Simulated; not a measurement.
# GeP+ (triplet): PBE, BLYP, r2SCAN, B97M-V, PBE0, B3LYP, wB97M-V, B2PLYP over vertical gaps between states, def2-QZVPP

Aim: run GeP+ (triplet) with these functionals over vertical gaps between states, and hold them against the top wave-function level at the same points.

Method: def2-QZVPP, all electrons in the functionals, frozen cores in the correlation of double hybrids and RPA; program: unnamed code, Gaussian basis.

To be run: PBE, BLYP, r2SCAN, B97M-V, PBE0, B3LYP, wB97M-V, B2PLYP, at charge 1, triplet; charge 1, singlet; charge 1, quintet.

6 further runs of the same task are left out: 6 set aside as unsound or not needed.

### 1 What is computed

The geometry is a PBE0/def2-TZVP stationary point (not a proven minimum). No spin-orbit coupling is included. The filled d shell of Ge may be among the frozen orbitals whatever the setting's name suggests; the logs give the count.

2 atoms, charge 1, spin multiplicity 3.

Atoms are counted from 1 here; the program's logs count them from 0.

Bond lengths: Ge1–P2 2.304 Å.

No dispersion term is added; B97M-V, wB97M-V hold VV10 nonlocal correlation. B3LYP takes the VWN-RPA correlation.

The geometry shown and the zero of energy belong to the point charge 1, triplet. The yardstick, RCCSD(T), and other wave-function levels (R restricted, U unrestricted, valence and pair active spaces) come from earlier runs.

### 2 PBE, charge 1, triplet

The input, in.yaml:

```yaml
crystal:
  periodic: [false, false, false]
  atoms:
    - {symbol: Ge, position_ang: [0.000000, 0.000000, 0.000000]}
    - {symbol: P, position_ang: [0.000000, 0.000000, 2.303500]}
basis:
  gaussian: {orbitals: "def2-QZVPP.json"}
total_charge: 1
magnetization: {spin_polarized: true, initial_magnetization: 2}
hamiltonian: {xc: {name: PBE}}
output: {orbitals: {seedname: orbitals}}
```

Started as:

```bash
dft run in.yaml --threads 1 --pin off --events-out ev --progress --plain --max-ram 2393MiB
```

What it wrote:

```text
Functional definition: PBE
  name "PBE"
  cite "Perdew, Burke & Ernzerhof, Phys. Rev. Lett. 77, 3865 (1996) doi:10.1103/PhysRevLett.77.3865"
  parent pbe
  parameter kappa = 0.804
  parameter beta = 0.06672455060314922
  exchange = pbe_x(kappa = kappa, mu = beta*pi^2/3)
  correlation = pbe_c(beta = beta)
843 factors; their error is unknown
mean field evaluation 1: about -65779.3878 eV, gradient 3.1e1 eV
mean field evaluation 2: about -65729.5916 eV, gradient 8.0e1 eV
mean field evaluation 4: about -65784.6637 eV, gradient 1.3e1 eV
mean field evaluation 8: about -65785.8629 eV, gradient 1.8e-1 eV
mean field evaluation 16: about -65785.8525 eV, gradient 1.7e-5 eV
mean field evaluation 32: about -65785.3515 eV, gradient 2.7e-2 eV
mean field -65785.85248937 eV, -2417.5854877319 hartree, gradient 8.4e-6 eV, S^2 2.005422; 5 other end points of the search recorded, 0 dependent functions left out
reference -65785.85252531 eV, -2417.5854890528 hartree; 24, 22 occupied and 135, 137 virtual orbitals, 843 factors
Total energy: -65785.85252531 eV, -2417.5854890528 hartree
```

Wall time 15 s (1 thread of Arm Neoverse V1, shared host); peak memory 0.29 GiB.

From the report: ⟨S²⟩ of the determinant 2.005 (pure triplet: 2.00).

### 3 PBE, charge 1, singlet

in.yaml, as its differences from that of step 2:

```diff
@@ -8,3 +8,3 @@
 total_charge: 1
-magnetization: {spin_polarized: true, initial_magnetization: 2}
+magnetization: {spin_polarized: true, initial_magnetization: 0}
 hamiltonian: {xc: {name: PBE}}
```

Launched as before.

What it wrote, shortened:

```text
Functional definition: PBE
  name "PBE"
  cite "Perdew, Burke & Ernzerhof, Phys. Rev. Lett. 77, 3865 (1996) doi:10.1103/PhysRevLett.77.3865"
  parent pbe
[...]
843 factors; their error is unknown
[...]
mean field -65785.60046146 eV, -2417.5762258772 hartree, gradient 1.4e-5 eV, S^2 1.008175; 15 other end points of the search recorded, 0 dependent functions left out
reference -65785.60049554 eV, -2417.5762271295 hartree; 23, 23 occupied and 136, 136 virtual orbitals, 843 factors
Total energy: -65785.60049554 eV, -2417.5762271295 hartree
```

It took 51 s on 1 thread of Arm Neoverse V1, shared host; peak memory 0.35 GiB.

From the report: ⟨S²⟩ of the determinant 1.008 (pure singlet: 0.00). The determinant is far from a pure spin state, so its energy mixes those of several spin states (harmless only where they are near-degenerate, as at dissociation).

From charge 1, triplet: +0.252 eV.

### 4 PBE, charge 1, quintet

in.yaml, as its differences from that of step 3:

```diff
@@ -8,3 +8,3 @@
 total_charge: 1
-magnetization: {spin_polarized: true, initial_magnetization: 0}
+magnetization: {spin_polarized: true, initial_magnetization: 4}
 hamiltonian: {xc: {name: PBE}}
```

Same command.

What it wrote:

```text
Functional definition: PBE
  name "PBE"
  cite "Perdew, Burke & Ernzerhof, Phys. Rev. Lett. 77, 3865 (1996) doi:10.1103/PhysRevLett.77.3865"
  parent pbe
  parameter kappa = 0.804
  parameter beta = 0.06672455060314922
  exchange = pbe_x(kappa = kappa, mu = beta*pi^2/3)
  correlation = pbe_c(beta = beta)
843 factors; their error is unknown
mean field evaluation 1: about -65782.0474 eV, gradient 1.9e1 eV
mean field evaluation 2: about -65777.8421 eV, gradient 3.3e1 eV
mean field evaluation 4: about -65783.7743 eV, gradient 3.6e0 eV
mean field evaluation 8: about -65783.8281 eV, gradient 1.3e-1 eV
mean field evaluation 16: about -65783.7534 eV, gradient 3.7e0 eV
mean field -65783.82816018 eV, -2417.5110950062 hartree, gradient 6.6e-5 eV, S^2 6.002368; 1 other end points of the search recorded, 0 dependent functions left out
reference -65783.82820102 eV, -2417.5110965071 hartree; 25, 21 occupied and 134, 138 virtual orbitals, 843 factors
Total energy: -65783.82820102 eV, -2417.5110965071 hartree
```

It took 6.5 s on 1 thread of Arm Neoverse V1, shared host; peak memory 0.26 GiB.

From the report: ⟨S²⟩ of the determinant 6.002 (pure quintet: 6.00).

From charge 1, triplet: +2.024 eV.

### 5 BLYP, charge 1, triplet

in.yaml, as its differences from that of step 4:

```diff
@@ -8,4 +8,3 @@
 total_charge: 1
-magnetization: {spin_polarized: true, initial_magnetization: 4}
-hamiltonian: {xc: {name: PBE}}
-output: {orbitals: {seedname: orbitals}}
+magnetization: {spin_polarized: true, initial_magnetization: 2}
+hamiltonian: {xc: {name: BLYP}}
```

Same command.

What it wrote:

```text
Functional definition: BLYP
  name "BLYP"
  cite "Becke, Phys. Rev. A 38, 3098 (1988) doi:10.1103/PhysRevA.38.3098"
  cite "Lee, Yang & Parr, Phys. Rev. B 37, 785 (1988) doi:10.1103/PhysRevB.37.785"
  parameter beta = 0.0042
  parameter a = 0.04918
  parameter b = 0.132
  parameter c = 0.2533
  parameter d = 0.349
  exchange = b88_x(beta = beta)
  correlation = lyp_c(a = a, b = b, c = c, d = d)
843 factors; their error is unknown
mean field evaluation 1: about -65797.6729 eV, gradient 2.4e1 eV
mean field evaluation 2: about -65767.9350 eV, gradient 6.1e1 eV
mean field evaluation 4: about -65800.3911 eV, gradient 7.6e0 eV
mean field evaluation 8: about -65800.7588 eV, gradient 2.3e-2 eV
mean field evaluation 16: about -65800.7481 eV, gradient 1.7e-5 eV
mean field evaluation 32: about -65800.3083 eV, gradient 6.5e-1 eV
mean field -65800.74805358 eV, -2418.1328896200 hartree, gradient 1.2e-5 eV, S^2 2.003829; 5 other end points of the search recorded, 0 dependent functions left out
reference -65800.74830458 eV, -2418.1328988443 hartree; 24, 22 occupied and 135, 137 virtual orbitals, 843 factors
Total energy: -65800.74830458 eV, -2418.1328988443 hartree
```

Wall time 14 s (1 thread of Arm Neoverse V1, shared host); peak memory 0.29 GiB.

From the report: ⟨S²⟩ of the determinant 2.004 (pure triplet: 2.00).

### 6 BLYP, charge 1, singlet

in.yaml, as its differences from that of step 5:

```diff
@@ -8,3 +8,3 @@
 total_charge: 1
-magnetization: {spin_polarized: true, initial_magnetization: 2}
+magnetization: {spin_polarized: true, initial_magnetization: 0}
 hamiltonian: {xc: {name: BLYP}}
```

Same command.

What it wrote, shortened:

```text
Functional definition: BLYP
  name "BLYP"
  cite "Becke, Phys. Rev. A 38, 3098 (1988) doi:10.1103/PhysRevA.38.3098"
  cite "Lee, Yang & Parr, Phys. Rev. B 37, 785 (1988) doi:10.1103/PhysRevB.37.785"
[...]
843 factors; their error is unknown
[...]
mean field -65800.55768514 eV, -2418.1258937090 hartree, gradient 1.6e-5 eV, S^2 1.006171; 15 other end points of the search recorded, 0 dependent functions left out
reference -65800.55793419 eV, -2418.1259028616 hartree; 23, 23 occupied and 136, 136 virtual orbitals, 843 factors
Total energy: -65800.55793419 eV, -2418.1259028616 hartree
```

It took 48 s on 1 thread of Arm Neoverse V1, shared host; peak memory 0.32 GiB.

From the report: ⟨S²⟩ of the determinant 1.006 (pure singlet: 0.00). The determinant is far from a pure spin state, so its energy mixes those of several spin states (harmless only where they are near-degenerate, as at dissociation).

From charge 1, triplet: +0.190 eV.

### 7 BLYP, charge 1, quintet

in.yaml, as its differences from that of step 6:

```diff
@@ -8,3 +8,3 @@
 total_charge: 1
-magnetization: {spin_polarized: true, initial_magnetization: 0}
+magnetization: {spin_polarized: true, initial_magnetization: 4}
 hamiltonian: {xc: {name: BLYP}}
```

Launched as before.

What it wrote:

```text
Functional definition: BLYP
  name "BLYP"
  cite "Becke, Phys. Rev. A 38, 3098 (1988) doi:10.1103/PhysRevA.38.3098"
  cite "Lee, Yang & Parr, Phys. Rev. B 37, 785 (1988) doi:10.1103/PhysRevB.37.785"
  parameter beta = 0.0042
  parameter a = 0.04918
  parameter b = 0.132
  parameter c = 0.2533
  parameter d = 0.349
  exchange = b88_x(beta = beta)
  correlation = lyp_c(a = a, b = b, c = c, d = d)
843 factors; their error is unknown
mean field evaluation 1: about -65796.6503 eV, gradient 2.0e1 eV
mean field evaluation 2: about -65792.0437 eV, gradient 3.4e1 eV
mean field evaluation 4: about -65798.5012 eV, gradient 3.8e0 eV
mean field evaluation 8: about -65798.5721 eV, gradient 1.1e-1 eV
mean field evaluation 16: about -65798.5622 eV, gradient 8.2e-6 eV
mean field -65798.56215484 eV, -2418.0525593231 hartree, gradient 8.1e-6 eV, S^2 6.001881; 1 other end points of the search recorded, 0 dependent functions left out
reference -65798.56241371 eV, -2418.0525688362 hartree; 25, 21 occupied and 134, 138 virtual orbitals, 843 factors
Total energy: -65798.56241371 eV, -2418.0525688362 hartree
```

Wall time 6.5 s (1 thread of Arm Neoverse V1, shared host); peak memory 0.26 GiB.

From the report: ⟨S²⟩ of the determinant 6.002 (pure quintet: 6.00).

From charge 1, triplet: +2.186 eV.

### 8 r2SCAN, charge 1, triplet

in.yaml, as its differences from that of step 7:

```diff
@@ -8,3 +8,3 @@
 total_charge: 1
-magnetization: {spin_polarized: true, initial_magnetization: 4}
-hamiltonian: {xc: {name: BLYP}}
+magnetization: {spin_polarized: true, initial_magnetization: 2}
+hamiltonian: {xc: {name: r2SCAN}}
```

The command is unchanged.

What it wrote, shortened:

```text
Functional definition: r2SCAN
  name "r2SCAN"
  cite "Furness, Kaplan, Ning, Perdew & Sun, J. Phys. Chem. Lett. 11, 8208 (2020) doi:10.1021/acs.jpclett.0c02405"
  cite "Furness, Kaplan, Ning, Perdew & Sun, J. Phys. Chem. Lett. 11, 9248 (2020) doi:10.1021/acs.jpclett.0c03077"
  parent r2scan
[...]
843 factors; their error is unknown
[...]
mean field -65797.29392901 eV, -2418.0059528835 hartree, gradient 2.0e-5 eV, S^2 2.010324; 5 other end points of the search recorded, 0 dependent functions left out
reference -65797.29394379 eV, -2418.0059534266 hartree; 24, 22 occupied and 135, 137 virtual orbitals, 843 factors
Total energy: -65797.29394379 eV, -2418.0059534266 hartree
```

Run time: 48 s. Hardware: 1 thread of Arm Neoverse V1, shared host; peak memory 0.32 GiB.

From the report: ⟨S²⟩ of the determinant 2.010 (pure triplet: 2.00).

### 9 r2SCAN, charge 1, singlet

in.yaml, as its differences from that of step 8:

```diff
@@ -8,3 +8,3 @@
 total_charge: 1
-magnetization: {spin_polarized: true, initial_magnetization: 2}
+magnetization: {spin_polarized: true, initial_magnetization: 0}
 hamiltonian: {xc: {name: r2SCAN}}
```

Launched as before.

What it wrote:

```text
Functional definition: r2SCAN
  name "r2SCAN"
  cite "Furness, Kaplan, Ning, Perdew & Sun, J. Phys. Chem. Lett. 11, 8208 (2020) doi:10.1021/acs.jpclett.0c02405"
  cite "Furness, Kaplan, Ning, Perdew & Sun, J. Phys. Chem. Lett. 11, 9248 (2020) doi:10.1021/acs.jpclett.0c03077"
  parent r2scan
  parameter k0 = 0.174
  parameter k1 = 0.065
  parameter a1 = 4.9479
  exchange = r2scan_x(k0 = k0, k1 = k1, a1 = a1)
  correlation = r2scan_c
843 factors; their error is unknown
mean field evaluation 1: about -65785.7059 eV, gradient 3.7e1 eV
mean field evaluation 2: about -65696.8967 eV, gradient 1.1e2 eV
mean field evaluation 4: about -65795.0318 eV, gradient 1.2e1 eV
mean field evaluation 8: about -65795.9264 eV, gradient 4.2e0 eV
mean field evaluation 16: about -65797.1296 eV, gradient 7.3e-3 eV
mean field evaluation 32: about -65797.1196 eV, gradient 1.6e-2 eV
mean field evaluation 64: about -65796.0006 eV, gradient 6.9e-2 eV
mean field evaluation 96: about -65796.2373 eV, gradient 6.5e0 eV
mean field evaluation 128: about -65796.1865 eV, gradient 1.3e0 eV
mean field -65797.11962438 eV, -2417.9995473064 hartree, gradient 2.7e-5 eV, S^2 1.017591; 13 other end points of the search recorded, 0 dependent functions left out
reference -65797.11963900 eV, -2417.9995478437 hartree; 23, 23 occupied and 136, 136 virtual orbitals, 843 factors
Total energy: -65797.11963900 eV, -2417.9995478437 hartree
```

Wall time 1.9 min (1 thread of Arm Neoverse V1, shared host); peak memory 0.4 GiB.

From the report: ⟨S²⟩ of the determinant 1.018 (pure singlet: 0.00). The determinant is far from a pure spin state, so its energy mixes those of several spin states (harmless only where they are near-degenerate, as at dissociation).

From charge 1, triplet: +0.174 eV.

### 10 r2SCAN, charge 1, quintet

in.yaml, as its differences from that of step 9:

```diff
@@ -8,3 +8,3 @@
 total_charge: 1
-magnetization: {spin_polarized: true, initial_magnetization: 0}
+magnetization: {spin_polarized: true, initial_magnetization: 4}
 hamiltonian: {xc: {name: r2SCAN}}
```

Same command.

What it wrote:

```text
Functional definition: r2SCAN
  name "r2SCAN"
  cite "Furness, Kaplan, Ning, Perdew & Sun, J. Phys. Chem. Lett. 11, 8208 (2020) doi:10.1021/acs.jpclett.0c02405"
  cite "Furness, Kaplan, Ning, Perdew & Sun, J. Phys. Chem. Lett. 11, 9248 (2020) doi:10.1021/acs.jpclett.0c03077"
  parent r2scan
  parameter k0 = 0.174
  parameter k1 = 0.065
  parameter a1 = 4.9479
  exchange = r2scan_x(k0 = k0, k1 = k1, a1 = a1)
  correlation = r2scan_c
843 factors; their error is unknown
mean field evaluation 1: about -65794.0632 eV, gradient 1.7e1 eV
mean field evaluation 2: about -65792.6323 eV, gradient 2.3e1 eV
mean field evaluation 4: about -65795.4162 eV, gradient 1.7e0 eV
mean field evaluation 8: about -65795.4182 eV, gradient 1.6e-1 eV
mean field evaluation 16: about -65795.4183 eV, gradient 6.8e-5 eV
mean field -65795.41827306 eV, -2417.9370237987 hartree, gradient 6.8e-5 eV, S^2 6.005301; 1 other end points of the search recorded, 0 dependent functions left out
reference -65795.41828884 eV, -2417.9370243784 hartree; 25, 21 occupied and 134, 138 virtual orbitals, 843 factors
Total energy: -65795.41828884 eV, -2417.9370243784 hartree
```

Wall time 17 s (1 thread of Arm Neoverse V1, shared host); peak memory 0.3 GiB.

From the report: ⟨S²⟩ of the determinant 6.005 (pure quintet: 6.00).

From charge 1, triplet: +1.876 eV.

### 11 B97M-V, charge 1, triplet

in.yaml, as its differences from that of step 10:

```diff
@@ -8,3 +8,3 @@
 total_charge: 1
-magnetization: {spin_polarized: true, initial_magnetization: 4}
-hamiltonian: {xc: {name: r2SCAN}}
+magnetization: {spin_polarized: true, initial_magnetization: 2}
+hamiltonian: {xc: {name: B97M-V}}
```

Launched as before.

What it wrote, shortened:

```text
Functional definition: B97M-V
  name "B97M-V"
  cite "Mardirossian & Head-Gordon, J. Chem. Phys. 142, 074111 (2015) doi:10.1063/1.4907719"
  cite "Becke, J. Chem. Phys. 107, 8554 (1997) doi:10.1063/1.475007"
  cite "Vydrov & Van Voorhis, J. Chem. Phys. 133, 244103 (2010) doi:10.1063/1.3521275"
  # Of w^i u^j: cxij and so on, Table III.
[...]
  gx(w, u) = cx00 + cx01*u + cx02*u^2 + (cx10 + cx11*u)*w
  gss(w, u) = css00 + css02*u^2 + css10*w + (css32*w^3 + css42*w^4)*u^2
  gos(w, u) = cos00 + cos01*u + cos03*u^3 + cos10*w + cos32*w^3*u^2
[...]
      + integral(e_c_pw_mod_opposite_spin*gos(b97_w_opposite, b97_u_opposite)) + vv10(b, c)
843 factors; their error is unknown
[...]
mean field -65785.29151622 eV, -2417.5648723490 hartree, gradient 1.3e-5 eV, S^2 2.007890; 5 other end points of the search recorded, 0 dependent functions left out
reference -65785.29156803 eV, -2417.5648742530 hartree; 24, 22 occupied and 135, 137 virtual orbitals, 843 factors
Total energy: -65785.29156803 eV, -2417.5648742530 hartree
```

It took 56 s on 1 thread of Arm Neoverse V1, shared host; peak memory 0.38 GiB.

From the report: ⟨S²⟩ of the determinant 2.008 (pure triplet: 2.00).

### 12 B97M-V, charge 1, singlet

in.yaml, as its differences from that of step 11:

```diff
@@ -8,3 +8,3 @@
 total_charge: 1
-magnetization: {spin_polarized: true, initial_magnetization: 2}
+magnetization: {spin_polarized: true, initial_magnetization: 0}
 hamiltonian: {xc: {name: B97M-V}}
```

Same command.

What it wrote, shortened:

```text
Functional definition: B97M-V
  name "B97M-V"
  cite "Mardirossian & Head-Gordon, J. Chem. Phys. 142, 074111 (2015) doi:10.1063/1.4907719"
  cite "Becke, J. Chem. Phys. 107, 8554 (1997) doi:10.1063/1.475007"
  cite "Vydrov & Van Voorhis, J. Chem. Phys. 133, 244103 (2010) doi:10.1063/1.3521275"
  # Of w^i u^j: cxij and so on, Table III.
[...]
  gx(w, u) = cx00 + cx01*u + cx02*u^2 + (cx10 + cx11*u)*w
  gss(w, u) = css00 + css02*u^2 + css10*w + (css32*w^3 + css42*w^4)*u^2
  gos(w, u) = cos00 + cos01*u + cos03*u^3 + cos10*w + cos32*w^3*u^2
[...]
      + integral(e_c_pw_mod_opposite_spin*gos(b97_w_opposite, b97_u_opposite)) + vv10(b, c)
843 factors; their error is unknown
[...]
mean field -65784.99041878 eV, -2417.5538072222 hartree, gradient 1.5e-5 eV, S^2 1.008665; 14 other end points of the search recorded, 0 dependent functions left out
reference -65784.99046851 eV, -2417.5538090497 hartree; 23, 23 occupied and 136, 136 virtual orbitals, 843 factors
Total energy: -65784.99046851 eV, -2417.5538090497 hartree
```

Run time: 2.6 min. Hardware: 1 thread of Arm Neoverse V1, shared host; peak memory 0.46 GiB.

From the report: ⟨S²⟩ of the determinant 1.009 (pure singlet: 0.00). The determinant is far from a pure spin state, so its energy mixes those of several spin states (harmless only where they are near-degenerate, as at dissociation).

From charge 1, triplet: +0.301 eV.

### 13 B97M-V, charge 1, quintet

in.yaml, as its differences from that of step 12:

```diff
@@ -8,3 +8,3 @@
 total_charge: 1
-magnetization: {spin_polarized: true, initial_magnetization: 0}
+magnetization: {spin_polarized: true, initial_magnetization: 4}
 hamiltonian: {xc: {name: B97M-V}}
```

Launched as before.

What it wrote, shortened:

```text
Functional definition: B97M-V
  name "B97M-V"
  cite "Mardirossian & Head-Gordon, J. Chem. Phys. 142, 074111 (2015) doi:10.1063/1.4907719"
  cite "Becke, J. Chem. Phys. 107, 8554 (1997) doi:10.1063/1.475007"
  cite "Vydrov & Van Voorhis, J. Chem. Phys. 133, 244103 (2010) doi:10.1063/1.3521275"
  # Of w^i u^j: cxij and so on, Table III.
[...]
  gx(w, u) = cx00 + cx01*u + cx02*u^2 + (cx10 + cx11*u)*w
  gss(w, u) = css00 + css02*u^2 + css10*w + (css32*w^3 + css42*w^4)*u^2
  gos(w, u) = cos00 + cos01*u + cos03*u^3 + cos10*w + cos32*w^3*u^2
[...]
      + integral(e_c_pw_mod_opposite_spin*gos(b97_w_opposite, b97_u_opposite)) + vv10(b, c)
843 factors; their error is unknown
[...]
mean field -65783.18885739 eV, -2417.4876010621 hartree, gradient 3.4e-5 eV, S^2 6.004209; 1 other end points of the search recorded, 0 dependent functions left out
reference -65783.18891375 eV, -2417.4876031335 hartree; 25, 21 occupied and 134, 138 virtual orbitals, 843 factors
Total energy: -65783.18891375 eV, -2417.4876031335 hartree
```

Wall time 25 s (1 thread of Arm Neoverse V1, shared host); peak memory 0.34 GiB.

From the report: ⟨S²⟩ of the determinant 6.004 (pure quintet: 6.00).

From charge 1, triplet: +2.103 eV.

### 14 PBE0, charge 1, triplet

in.yaml, as its differences from that of step 13:

```diff
@@ -8,3 +8,4 @@
 total_charge: 1
-magnetization: {spin_polarized: true, initial_magnetization: 4}
-hamiltonian: {xc: {name: B97M-V}}
+magnetization: {spin_polarized: true, initial_magnetization: 2}
+hamiltonian: {xc: {name: PBE0}}
+output: {orbitals: {seedname: orbitals}}
```

Same command.

What it wrote:

```text
Functional definition: PBE0
  name "PBE0"
  cite "Adamo & Barone, J. Chem. Phys. 110, 6158 (1999) doi:10.1063/1.478522"
  cite "Perdew, Burke & Ernzerhof, Phys. Rev. Lett. 77, 3865 (1996) doi:10.1103/PhysRevLett.77.3865"
  parent pbe
  parameter a = 0.25
  parameter kappa = 0.804
  parameter beta = 0.06672455060314922
  exchange = (1 - a)*pbe_x(kappa = kappa, mu = beta*pi^2/3) + a*exact_x
  correlation = pbe_c(beta = beta)
922 factors; their error is unknown
mean field evaluation 1: about -65782.6859 eV, gradient 2.5e1 eV
mean field evaluation 2: about -65755.5452 eV, gradient 6.1e1 eV
mean field evaluation 4: about -65786.8441 eV, gradient 5.0e0 eV
mean field evaluation 8: about -65786.9738 eV, gradient 9.7e-2 eV
mean field evaluation 16: about -65787.1352 eV, gradient 4.7e-3 eV
mean field evaluation 32: about -65787.7806 eV, gradient 1.6e-2 eV
mean field -65787.78053436 eV, -2417.6563420786 hartree, gradient 7.0e-6 eV, S^2 2.006998; 2 other end points of the search recorded, 0 dependent functions left out
reference -65787.78056158 eV, -2417.6563430790 hartree; 24, 22 occupied and 135, 137 virtual orbitals, 922 factors
Total energy: -65787.78056158 eV, -2417.6563430790 hartree
```

Run time: 23 s. Hardware: 1 thread of Arm Neoverse V1, shared host; peak memory 0.38 GiB.

From the report: ⟨S²⟩ of the determinant 2.007 (pure triplet: 2.00).

(Continued in part 2 of 2.)
